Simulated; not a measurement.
**La2O3 (P-62m): comparison of functionals at one structure from a Python script**

How far apart do the functionals lie for La2O3 (P-62m) at one structure? Aim: a comparison of functionals at one structure, for La2O3 (P-62m), run from a script.

Program: the Python package of the program. The levels of theory stand in the script. These are calculated values, not measurements.

## 1. Starting point

It takes space group P-62m (No. 189, hexagonal). Conventional cell: a = 6.267 Å, b = 6.267 Å, c = 3.300 Å, α = 90.00°, β = 90.00°, γ = 120.00°. Around La (site symmetry -6) lie 6 O at 2.45 Å. O (site symmetry m2m) has 4 La at 2.45 Å as nearest neighbours.

No structure file is read: the coordinates are typed or built in the script.

## 2. The script

The input, la2o3.py:

```python
# -*- coding: utf-8 -*-
"""Functional comparison for La2O3 (totals differ with the potentials too)."""

import warnings

import dft as az

OCCUPATIONS = "Fixed"


def main():
    warnings.simplefilter("ignore", az.DeckWarning)

    lattice = az.Lattice.of(
        (6.26678028, 0.0, 0.0),
        (-3.13339014, 5.42719092, 0.0),
        (0.0, 0.0, 3.299766),
    )
    sites = [
        ("La", (1 / 3, 2 / 3, 0.5)),
        ("La", (2 / 3, 1 / 3, 0.5)),
        ("O", (0.491986, 0.491986, 0.0)),
        ("O", (0.0, 0.508014, 0.0)),
        ("O", (0.508014, 0.0, 0.0)),
    ]
    crystal = az.Crystal(lattice=lattice)
    for symbol, position in sites:
        crystal = crystal.atom(symbol, position)

    setup = crystal.calculation().basis(16 * az.Ha).kpoints(6).occupations(OCCUPATIONS).forces().stress()

    rows = []
    for value in ["lda", "blyp", "pbesol"]:
        data = setup.functional(value).run(threads=1).report
        rows.append((value, data["free_energy_ev"] / len(data["lattice"]["sites"]), data["n_iterations"], sum(data["stress_gpa"][i][i] for i in range(3)) / 3, max(abs(f) for row in data["forces_ev_ang"] for f in row), data["n_kpoints"]))

    print("  functional   F/atom (eV)    iterations       P (GPa)  max component (eV/A)      k-points")
    for row in rows:
        print(f"{str(row[0]):>12s}  {row[1]:12.5f}  {row[2]:12d}  {row[3]:12.3f}  {row[4]:20.4f}  {row[5]:12d}")


if __name__ == "__main__":
    main()
```

## 3. Launch

Started as:

```bash
> python la2o3.py
```

Output:

```text
  functional   F/atom (eV)    iterations       P (GPa)  max component (eV/A)      k-points
         lda   -2765.29423             8        -3.250                0.0733            28
        blyp   -2851.05886             7         5.498                0.0326            28
      pbesol   -2802.69308             8        -1.061                0.0613            28
```

Wall time 24 s (1 thread of Arm Neoverse V2, shared host); peak memory 0.37 GiB.

## 4. The engine's runs

From the records of these 3 runs:

```tsv
run	functional	energy (eV/atom)	pressure (GPa)	gap on the mesh (eV)	SCF cycles	CPU time (s)
1	lda	-2765.2942	-3.25	1.39	8	7.5
2	blyp	-2851.0589	5.50	1.63	7	7.8
3	pbesol	-2802.6931	-1.06	1.46	8	8.1
```

Totals hang on method, basis and potentials, so only like runs compare.

## 5. What came out

```
             quantity                         value
        runs compared                             3
pressure at this cell  -3.3 (lda) to 5.5 GPa (blyp)
      gap on the mesh  1.39 (lda) to 1.63 eV (blyp)
```

From lowest to highest: LDA (-3.3 GPa), PBEsol (-1.1 GPa) and BLYP (5.5 GPa). At a fixed cell a lower pressure usually means a smaller equilibrium volume, so LDA prefers the smallest cell and BLYP the largest. Gaps by band count in the reports: LDA 1.39 eV, BLYP 1.63 eV and PBEsol 1.46 eV. Notes:
- Pressure is positive in compression.
- The structure comes from a database of computed cells and needn't be a stable or known phase.
- Total energies of different functionals can't be compared; pressures, moments and gaps at this one structure can.
